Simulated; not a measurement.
# CeO2 (fluorite): from the first guess to the electronic structure, part 2 of 2

Task: find the zero-pressure cell of CeO2 (fluorite) and describe its electrons.

DFT r²SCAN, scalar-relativistic, plane waves, PAW (the target; the first runs use scalar-relativistic PBE). Earlier steps stand in the parts before.

## Step 9: Bands and density of states at the final cell

File input.yaml:

```yaml
crystal:
  lattice:
    - [0.0, 2.7186832541, 2.7186832541]
    - [2.7186832541, 0.0, 2.7186832541]
    - [2.7186832541, 2.7186832541, 0.0]
  atoms:
    - { symbol: Ce, position: [0.0, 0.0, 0.0] }
    - { symbol: O, position: [0.25, 0.25, 0.25] }
    - { symbol: O, position: [0.75, 0.75, 0.75] }
basis:
  ecutwfc: 500
  ecutrho_ratio: 4
kpoints:
  mp_grid: { grid: [8, 8, 8] }
  band_path:
    path:
      - [[0.0, 0.0, 0.0], [0.5, 0.0, 0.5], [0.625, 0.25, 0.625]]
      - [[0.375, 0.375, 0.75], [0.0, 0.0, 0.0], [0.5, 0.5, 0.5], [0.5, 0.25, 0.75], [0.5, 0.0, 0.5]]
    npoints: 14
hamiltonian:
  xc: r2scan
scf:
  occupations: { method: gaussian, width: 0.05 }
  n_extra_bands: 19
output:
  forces: true
  stress: true
  eigenvalues: true
  populations: true
  hubbard: { sites: [{ species: Ce, l: f }] }
  dos: { projected: true, de: 0.02, nscf_kmesh: { grid: [12, 12, 12] } }
  bader: true
  write_density: true
  write_potential: true
  elf: true
  volumetric_format: npy
```

Run with:

```bash
> dft run input.yaml --threads 4 --pin off --max-ram 7168MiB --backend cpu --events-out ev --progress --plain --runs-dir out
```

What it wrote:

```text
Warning: RAYON_NUM_THREADS=4 ignored (pool sized by the plan → 4); use --threads N
Ce: projections on atomic orbitals take those of the free atom [Kr 4d10] 4f1 5s2 5p6 5d1 6s2, of charge +0.00 (hamiltonian.pseudopotentials.projection_atoms); the dataset's partial waves leave at most 1.4e-5 of an orbital's norm unspanned inside its sphere
scf.n_extra_bands = 19 over 12 filled bands (N_el = 24.0): the run solves 31 bands
Engine: dft, aarch64-unknown-linux-gnu
Pseudopotentials: kind: paw
Pseudopotential: Ce, paw, valence charge 12, recommended cutoff 500 eV (meta_gga), Ce.paw
Pseudopotential: O, paw, valence charge 6, recommended cutoff 500 eV (meta_gga), O.paw
Functional definition: r2SCAN
  parameter k0 = 0.174
  parameter k1 = 0.065
  parameter a1 = 4.9479
  exchange = r2scan_x(k0 = k0, k1 = k1, a1 = a1)
  correlation = r2scan_c
Crystal: 3 atoms, lattice volume = 40.189 Å³
Basis set: ecut = 500 eV, 965 PW (Γ), exchange–correlation on 120×120×120 points (64 copies of the dense FFT grid, shifted against one another)
Bands: 31, of which v1, the nominal top of the filled ones, is band 12 counted from 1 (11 counted from 0)
Symmetry: 48 space group operations
Space group: Fm-3m (ITA 225), of the structure as read, at distance tolerance 3.4e-5 Å
k-points: 29 of 512
Non-local potential: Ce, projectors of the file, l = 0: 3, l = 1: 2, l = 2: 2, l = 3: 3
Non-local potential: O, projectors of the file, l = 0: 2, l = 1: 2, l = 2: 1
PAW form: soft (Blöchl's): semilocal exchange-correlation on the pseudo side does not see the compensation charge
PAW frozen core: Ce, regenerated for the run's functional (the file was generated under x = pbe(κ = 0.804, μ = 0.2195149727645171), c = pbe(β = 0.06672455060314922))
PAW frozen core: O, regenerated for the run's functional (the file was generated under x = pbe(κ = 0.804, μ = 0.2195149727645171), c = pbe(β = 0.06672455060314922))
PAW one-centre angular grid: Ce, 2702 points (default); XC on 160 Gauss nodes
PAW one-centre angular grid: O, 302 points (default); XC on 160 Gauss nodes
Initial density: superposition of atomic densities (chi_scale 0.1, normalization cell, long waves kept (reshape's long-wave potential 0.00 eV rms))
Initial wavefunctions: pseudopotential atomic-orbital guess
Functional: x = r2scan, c = r2scan; τ floored in thin density (d = 2e-4 eV/Å³)
SCF iter   1: F=—  HF=-7735.919300 eV  |F-HF|=—  |Δ(HF+E_count)|=         —  Δρ=1.77e-1  dr2=5.93e0  dr2_τ=2.75e-1  ethr=3.10e-3  ⟨swp⟩=5.4  Hψ=4025  notcnv=0  defer=14
preconditioner: auto → none  [insulator: Δε(μ)=6.105 eV  Ē_g=20.812 eV  σ=0.050 eV  W_gap=1.00  n_scr=14 (ndim 8)  ℏωp=27.5 eV  f_vac=0.002  D(μ)=0.00/eV (n_scr^D=0)  ε∞_Penn≈2.7]
SCF iter   2: F=—  HF=-7733.086481 eV  |F-HF|=—  |Δ(HF+E_count)|=    2.83e0  Δρ=8.83e-2  dr2=1.20e0  dr2_τ=4.82e-1  ethr=3.10e-3  ⟨swp⟩=4.2  Hψ=2118  notcnv=0  defer=348
SCF iter   3: F=—  HF=-7732.922615 eV  |F-HF|=—  |Δ(HF+E_count)|=   1.64e-1  Δρ=4.15e-2  dr2=2.89e-1  dr2_τ=8.15e-2  ethr=3.10e-3  ⟨swp⟩=2.6  Hψ=1373  notcnv=0  defer=348
SCF iter   4: F=—  HF=-7732.820444 eV  |F-HF|=—  |Δ(HF+E_count)|=   1.02e-1  Δρ=1.11e-2  dr2=1.04e-2  dr2_τ=6.43e-3  ethr=1.21e-3  ⟨swp⟩=3.0  Hψ=1534  notcnv=0  defer=348
SCF iter   5: F=—  HF=-7732.819590 eV  |F-HF|=—  |Δ(HF+E_count)|=   8.54e-4  Δρ=1.81e-3  dr2=2.36e-4  dr2_τ=1.94e-4  ethr=4.35e-5  ⟨swp⟩=2.0  Hψ=1270  notcnv=0  defer=348
SCF iter   6: F=—  HF=-7732.820089 eV  |F-HF|=—  |Δ(HF+E_count)|=         —  Δρ=2.07e-3  dr2=1.20e-3  dr2_τ=6.66e-5  ethr=9.82e-7  ⟨swp⟩=3.0  Hψ=1250  notcnv=0  defer=348
Mixer restart at iter 6: flushing history
iteration 6: the lowest order of the open f orbitals that was found in this iteration's bands is taken; no other order was found there
SCF iter   7: F=—  HF=-7732.818994 eV  |F-HF|=—  |Δ(HF+E_count)|=   1.09e-3  Δρ=1.31e-3  dr2=6.25e-4  dr2_τ=1.22e-4  ethr=9.82e-7  ⟨swp⟩=2.0  Hψ=1450  notcnv=0  defer=348
SCF iter   8: F=—  HF=-7732.819791 eV  |F-HF|=—  |Δ(HF+E_count)|=         —  Δρ=1.23e-3  dr2=5.65e-4  dr2_τ=5.76e-5  ethr=9.82e-7  ⟨swp⟩=2.0  Hψ=1421  notcnv=0  defer=348
Mixer restart at iter 8: flushing history
SCF iter   9: F=—  HF=-7732.819223 eV  |F-HF|=—  |Δ(HF+E_count)|=   5.69e-4  Δρ=1.37e-3  dr2=6.71e-4  dr2_τ=9.74e-5  ethr=9.82e-7  ⟨swp⟩=2.0  Hψ=1443  notcnv=0  defer=348
SCF iter  10: F=—  HF=-7732.819122 eV  |F-HF|=—  |Δ(HF+E_count)|=   1.00e-4  Δρ=1.34e-4  dr2=4.17e-6  dr2_τ=6.89e-7  ethr=9.82e-7  ⟨swp⟩=2.1  Hψ=1156  notcnv=0  defer=348
SCF iter  11: F=—  HF=-7732.819076 eV  |F-HF|=—  |Δ(HF+E_count)|=   4.68e-5  Δρ=7.28e-5  dr2=1.97e-6  dr2_τ=1.08e-7  ethr=1.74e-8  ⟨swp⟩=2.7  Hψ=1266  notcnv=0  defer=348
SCF iter  12: F=—  HF=-7732.819062 eV  |F-HF|=—  |Δ(HF+E_count)|=   1.41e-5  Δρ=3.13e-5  dr2=3.89e-7  dr2_τ=3.43e-8  ethr=8.23e-9  ⟨swp⟩=2.0  Hψ=1247  notcnv=0  defer=348
SCF iter  13: F=—  HF=-7732.819060 eV  |F-HF|=—  |Δ(HF+E_count)|=   1.11e-6  Δρ=3.93e-6  dr2=5.78e-9  dr2_τ=9.47e-10  ethr=1.62e-9  ⟨swp⟩=2.1  Hψ=1249  notcnv=0  defer=348
SCF iter  14: F=-7732.819060 eV  HF=-7732.819060 eV  |F-HF|=7.97e-8  |Δ(HF+E_count)|=   5.93e-8  Δρ=1.35e-5  dr2=8.30e-8  dr2_τ=1.59e-9  ethr=2.41e-11  ⟨swp⟩=11.7  Hψ=6804  notcnv=0
SCF 1 converged in 14 iterations: F = -7732.819060 eV  dr2 = 8.30e-8
NSCF: frozen V_eff on 86 k-points
NSCF: frozen V_eff on 72 k-points
SCF converged after 14 iterations
Free energy (F): -7732.819060 eV
Harris-Foulkes:  -7732.819060 eV  (|F-HF|=7.97e-8)
Internal energy: -7732.819060 eV  (E = F + TS)
E sigma→0 (E₀):  -7732.819060 eV
Fermi energy:    11.802908 eV
--- Per-component energies (eV) ---
  E_band       = 8.916963
  E_kinetic    = 743.462762
  E_local      = -928.941751  (includes V_loc(G=0)·N_el)
  E_nonlocal   = 24.600453
  E_hartree    = 331.313480
  E_xc         = -376.427971
  E_vxc        = -503.342680  (∫ρ·V_xc dr)
  E_paw        = -5805.800380  (= ΣΔE_a)
  E_vpaw       = -18.512007  (= ΣTr[D̂ρ^β])
  E_aug_tail   = 0.002068  (compensation charges beyond the density's cutoff)
  E_vtau       = 29.020459  (kinetic-family band-sum trace: ∫τ·v_τ [+ j·A + Jᵃ·Aᵃ] dr)
  E_ewald      = -1721.046217
  E_core_change = 0.018495  (= ΣΔE_core)
  E_smearing   = -0.000000  (= −TS)
  E_closure    = -0.000000  (closes the sum)
  Σ components = -7732.819060   (vs F -7732.819060, Δ=0.00e0)
--- Forces (eV/Å), atoms counted from 1 ---
  atom   1  Ce    -0.00000000     0.00000000    -0.00000000
  atom   2  O     -0.00000000    -0.00000000    -0.00000000
  atom   3  O     -0.00000000    -0.00000000     0.00000000
  max |Σ_I F_I| component: 3.24e-17 eV/Å
--- Stress (GPa, compression-positive) ---
        0.001149      -0.000000       0.000000
       -0.000000       0.001149      -0.000000
       -0.000000      -0.000000       0.001149
  P = ⅓ Tr σ = 0.0011 GPa (0.011 kbar)
--- Band table (eV; the first three rows and the last of 29) ---
  k-point 0: bands = ["-22.8596", "-6.5656", "-5.6778", "-4.6259", "-4.6259", "-4.6259", "6.8107", "6.8107", "6.8107", "10.1078", "10.1078", "10.1078", "13.3084", "13.3084", "13.3084", "13.4556", "13.8681", "13.8681", "13.8681", "17.1917", "17.1917", "18.1118", "23.5391", "23.5391", "23.5391", "27.3780", "27.3780", "27.3780", "34.9010", "37.3119", "37.3119"]
  k-point 1: bands = ["-22.8296", "-7.0587", "-5.7926", "-4.6609", "-4.6609", "-4.1124", "6.9551", "6.9551", "7.1995", "9.9679", "10.0500", "10.0500", "13.2928", "13.2928", "13.3097", "13.4760", "13.7343", "13.7831", "13.7831", "17.4007", "17.4007", "18.5668", "23.0708", "23.3529", "23.3529", "26.8192", "27.8069", "27.8069", "35.7871", "36.1729", "36.1729"]
  k-point 2: bands = ["-22.7557", "-7.8375", "-6.0832", "-4.7434", "-4.7434", "-3.2343", "7.2921", "7.2921", "8.1179", "9.7157", "9.9419", "9.9419", "13.2310", "13.2310", "13.3129", "13.3971", "13.5830", "13.6957", "13.6957", "17.7515", "17.7515", "19.2753", "22.3926", "22.9296", "22.9296", "25.8766", "29.0320", "29.0320", "34.2402", "34.2402", "36.7482"]
  k-point 28: bands = ["-22.5762", "-8.1578", "-8.1578", "-5.2185", "-2.9334", "-2.9334", "7.7798", "8.3910", "9.6237", "9.6237", "9.9797", "10.0183", "12.9737", "13.1148", "13.1148", "13.3875", "13.3875", "13.4450", "14.0819", "17.3812", "18.6601", "20.1979", "20.1979", "21.8198", "25.5044", "28.3360", "28.3360", "29.4776", "31.7884", "31.7884", "33.7168"]
--- Löwdin populations: 3 sites ---
  site symbol       q [e]
     0     Ce     10.9804
     1      O      6.4837
     2      O      6.4837
  spilling = 0.002174 (of n_electrons = 24.000000)
--- Bader charges: 3 sites ---
  site symbol  charge [e]  shift [e]
     0     Ce      2.3990     0.0016
     1      O     -1.1995     0.0008
     2      O     -1.1995     0.0008
  estimated error of the sums over rays = 1.8e-4 e
--- Occupation matrices: 1 shell (Löwdin-built; ε = 2.00e-2, provisional) ---
  Ce0 f_4F: site group Oh (m-3m)
  Ce0 f_4F -      Tr n = 0.4629  λ = 0.039 0.039 0.039 0.067 0.067 0.067 0.145  [3× z(x2-y2) 0.33 (T2u 1.00) T2u(1.00) | 3× z3 0.33 (T1u 1.00) T1u(1.00) | xyz 1.00 (A2u 1.00) A2u(1.00)]
  Tr n, λ and their labels are of the run-group-symmetrised matrices; stabiliser: 96 of 96 elements of G0×{1,Θ} (closed), max defect 3.9e-16 at τ = 4.2e-3
```

It took 9.5 s on 4 threads of Arm Neoverse V2, shared host; peak memory 0.45 GiB.

Result: volume 13.396 Å³/atom, pressure 0.00 GPa, gap on the mesh 2.20 eV.

Band energies at the corners of the path (eV from the valence-band top), the three nearest on each side:

```
point             filled           empty
    Γ  -0.60 -0.60 -0.60  2.60 2.60 2.60
    X  -0.82 -0.82 -0.61  2.33 2.35 2.35
    U  -1.32 -0.76 -0.34  2.28 2.39 2.49
    K  -1.32 -0.76 -0.34  2.28 2.39 2.49
    L  -1.21 -0.79 -0.79  2.20 2.42 2.42
    W  -1.08 -0.73 -0.69  2.27 2.41 2.41
```

Highest filled and lowest empty level along the path:

```
distance (1/Å)  highest filled (eV)  lowest empty (eV)
          0.00                -0.60               2.60
          0.25                -0.51               2.56
          0.50                -0.32               2.48
          0.74                -0.26               2.39
          0.99                -0.55               2.34
          1.18                -0.61               2.33
          1.27                -0.61               2.34
          1.36                -0.61               2.32
          1.45                -0.52               2.30
          1.53                -0.39               2.29
          1.65                -0.21               2.27
          1.91                 0.00               2.30
          2.18                -0.15               2.42
          2.44                -0.42               2.55
          2.70                -0.59               2.60
          2.93                -0.62               2.60
          3.15                -0.70               2.57
          3.36                -0.79               2.50
          3.58                -0.80               2.32
          3.79                -0.79               2.20
          3.97                -0.51               2.21
          4.14                -0.26               2.23
          4.32                -0.26               2.26
          4.49                -0.51               2.27
          4.65                -0.68               2.27
          4.77                -0.66               2.28
          4.90                -0.64               2.31
          5.02                -0.62               2.33
          5.14                -0.61               2.33
```

States per cell in windows of 1 eV (zero at the valence-band top), total and by projection:

```
from  to  total  Ce 4f  O 2p  Ce 5d
  -7  -6   0.00   0.00  0.00   0.00
  -6  -5   0.00   0.00  0.00   0.00
  -5  -4   0.00   0.00  0.00   0.00
  -4  -3   1.55   0.02  1.08   0.39
  -3  -2   3.44   0.11  2.53   0.62
  -2  -1   3.15   0.30  2.47   0.22
  -1   0   3.86   0.47  3.16   0.11
   0   1   0.00   0.00  0.00   0.00
   1   2   0.00   0.00  0.00   0.00
   2   3  12.53  11.82  0.55   0.08
   3   4   1.47   1.20  0.23   0.01
   4   5   0.00   0.00  0.00   0.00
   5   6   0.00   0.00  0.00   0.00
```

How the shells are filled (orbitals counted by the eigenvalues of the occupation matrices):

```
         shell    channel  electrons  over 0.8  0.2 to 0.8  under 0.2
Ce 4f (atom 1)  each spin       0.46         0           0          7
```

The maps below are laid out on this run's own conventional cell (a, b, c = 5.437, 5.437, 5.437 Å).

Density in a lattice plane of the grid's cell (edges 5.44 and 5.44 Å, at 0.250 of the third edge), which holds O.

Ten even steps from ' ' (0.12 e/Å³) to '@' (7.60 e/Å³):
```
                                                
                                                
        ..::--::..              ..::--::..      
      ..--**##**--..          ..--**##**--..    
      ..==%%@@%%==..          ..==%%@@%%==..    
      ..--**##**--..          ..--**##**--..    
        ..::--::..              ..::--::..      
                                                
                                                
                                                
                                                
                                                
        ..::--::..              ..::--::..      
      ..--**##**--..          ..--**##**--..    
      ..==%%@@%%==..          ..==%%@@%%==..    
      ..--**##**--..          ..--**##**--..    
        ..::--::..              ..::--::..      
                                                
                                                
                                                
```
Columns run along the first of these edges and rows up along the second, over one cell in 24 and 20 even steps from the bottom left corner. Atoms in the plane (fractional): O at (0.25, 0.25), O at (0.75, 0.75), O at (0.25, 0.75), O at (0.75, 0.25).

ELF in the same plane.

Values, 12 rows by 12 columns:
```
0.06 0.11 0.43 0.61 0.43 0.11 0.06 0.11 0.43 0.61 0.43 0.11
0.05 0.43 0.80 0.76 0.81 0.43 0.05 0.43 0.80 0.76 0.80 0.43
0.06 0.61 0.76 0.23 0.76 0.61 0.06 0.61 0.76 0.23 0.76 0.61
0.05 0.43 0.80 0.76 0.80 0.43 0.05 0.43 0.81 0.76 0.80 0.43
0.06 0.11 0.43 0.61 0.43 0.11 0.06 0.11 0.43 0.61 0.43 0.11
0.13 0.06 0.05 0.06 0.05 0.06 0.13 0.06 0.05 0.06 0.05 0.06
0.06 0.11 0.43 0.61 0.43 0.11 0.06 0.11 0.43 0.61 0.43 0.11
0.05 0.43 0.80 0.76 0.80 0.43 0.05 0.43 0.80 0.76 0.81 0.43
0.06 0.61 0.76 0.23 0.76 0.61 0.06 0.61 0.76 0.23 0.76 0.61
0.05 0.43 0.81 0.76 0.80 0.43 0.05 0.43 0.80 0.76 0.80 0.43
0.06 0.11 0.43 0.61 0.43 0.11 0.06 0.11 0.43 0.61 0.43 0.11
0.13 0.06 0.05 0.06 0.05 0.06 0.13 0.06 0.05 0.06 0.05 0.06
```
Columns run along the first of these edges and rows up along the second, over one cell in 12 and 12 even steps from the bottom left corner. Atoms in the plane (fractional): O at (0.25, 0.25), O at (0.75, 0.75), O at (0.25, 0.75), O at (0.75, 0.25).

Both are smooth fields of the valence electrons: close to the nuclei they are not physical.

Outside the cores ELF peaks at 0.83 in the shell around O, 0.6 Å from O.

ELF in the plane through atom 1 (Ce) and two of its nearest O neighbours, 7.2 Å on a side, that atom in the middle and its first bond to the right.

Values, 10 rows by 13 columns:
```
0.47 0.16 0.04 0.03 0.16 0.09 0.21 0.72 0.68 0.10 0.59 0.85 0.66
0.86 0.87 0.81 0.17 0.80 0.81 0.54 0.06 0.04 0.02 0.03 0.32 0.80
0.81 0.26 0.86 0.27 0.79 0.58 0.77 0.15 0.01 0.01 0.07 0.66 0.73
0.58 0.54 0.26 0.08 0.25 0.32 0.29 0.16 0.03 0.27 0.29 0.06 0.38
0.18 0.77 0.72 0.79 0.19 0.87 0.54 0.89 0.19 0.80 0.72 0.77 0.18
0.18 0.77 0.72 0.80 0.19 0.89 0.54 0.87 0.19 0.79 0.72 0.77 0.18
0.38 0.06 0.29 0.27 0.03 0.16 0.29 0.32 0.25 0.08 0.26 0.54 0.58
0.73 0.66 0.07 0.01 0.01 0.15 0.77 0.58 0.79 0.27 0.86 0.26 0.81
0.80 0.32 0.03 0.02 0.04 0.06 0.54 0.81 0.80 0.17 0.81 0.87 0.86
0.66 0.85 0.59 0.10 0.68 0.72 0.21 0.09 0.16 0.03 0.04 0.16 0.47
```
Atoms in the plane (Å from the middle): O (0.8, -2.2), O (-2.4, 0.0), Ce (3.1, -2.2), O (2.4, 0.0), Ce (0.0, 0.0), O (-0.8, 2.2), Ce (-3.1, 2.2).

## Step 10: Results

This closing draws on all 2 parts. Changes of volume or cell count from the first structure of part 1.

```
                     quantity                                                                      value
                  space group                                                            Fm-3m (No. 225)
            conventional cell  a = 5.437 Å, b = 5.437 Å, c = 5.437 Å, α = 90.00°, β = 90.00°, γ = 90.00°
                       volume                                                             13.396 Å³/atom
                     pressure                                                                   0.00 GPa
                          gap                                              2.20 eV on the path, indirect
                Bader charges                                                        Ce +2.40; O -1.20 e
highest ELF outside the cores                                                   0.83, about 0.6 Å from O
```

What this shows: Over the 6 runs shown the cell moved from 13.32 to 13.40 Å³/atom, a change of +0.5 %, where the pressure is zero within 0.01 GPa. r²SCAN puts the volume about 1 % below the PBE estimate, which also had a coarser mesh. It has an indirect gap of 2.20 eV on the path (valence top between K and Γ, conduction bottom at L); the top 0.3 eV of the valence band is led by O 2p (86 % of the projected weight), the lowest 0.3 eV of the conduction band by Ce 4f (98 % of the projected weight). It is the Kohn-Sham gap of a semilocal functional; such gaps usually fall short of measured ones. By Bader's charges (2.4 e at most) the bonding is polar. The Bader partition leaves Ce most positive, at +2.40 e. Measured lattice constant a of CeO2: 5.411 Å (powder; “Size Dependence of Lattice Parameter and Electronic Structure in CeO 2 Nanoparticles”, 2020, arxiv:2010.07939). This calculation gives 5.437 Å (+0.5 %). 2 values of this kind are on record in papers (5.40512 to 5.411 Å); this one was drawn at random among those near their median, those with a stated uncertainty first. The calculation is for 0 K without zero-point motion. Measured direct gap of CeO2: 3.27 eV (direct; powder; “Observation of Fast Low‐Temperature Oxygen Ion Conduction in CeO2/β"‐Al2O3 Heterostructure”, 2024, pmc:11425223). This calculation gives 2.30 eV (-29.6 %). No U acts on the 4f shell, so its levels can lie too near the Fermi level. Spin–orbit coupling is left out, though the cell holds Ce; it splits the 4f levels.

No run allows spin polarisation, though the cell holds Ce.
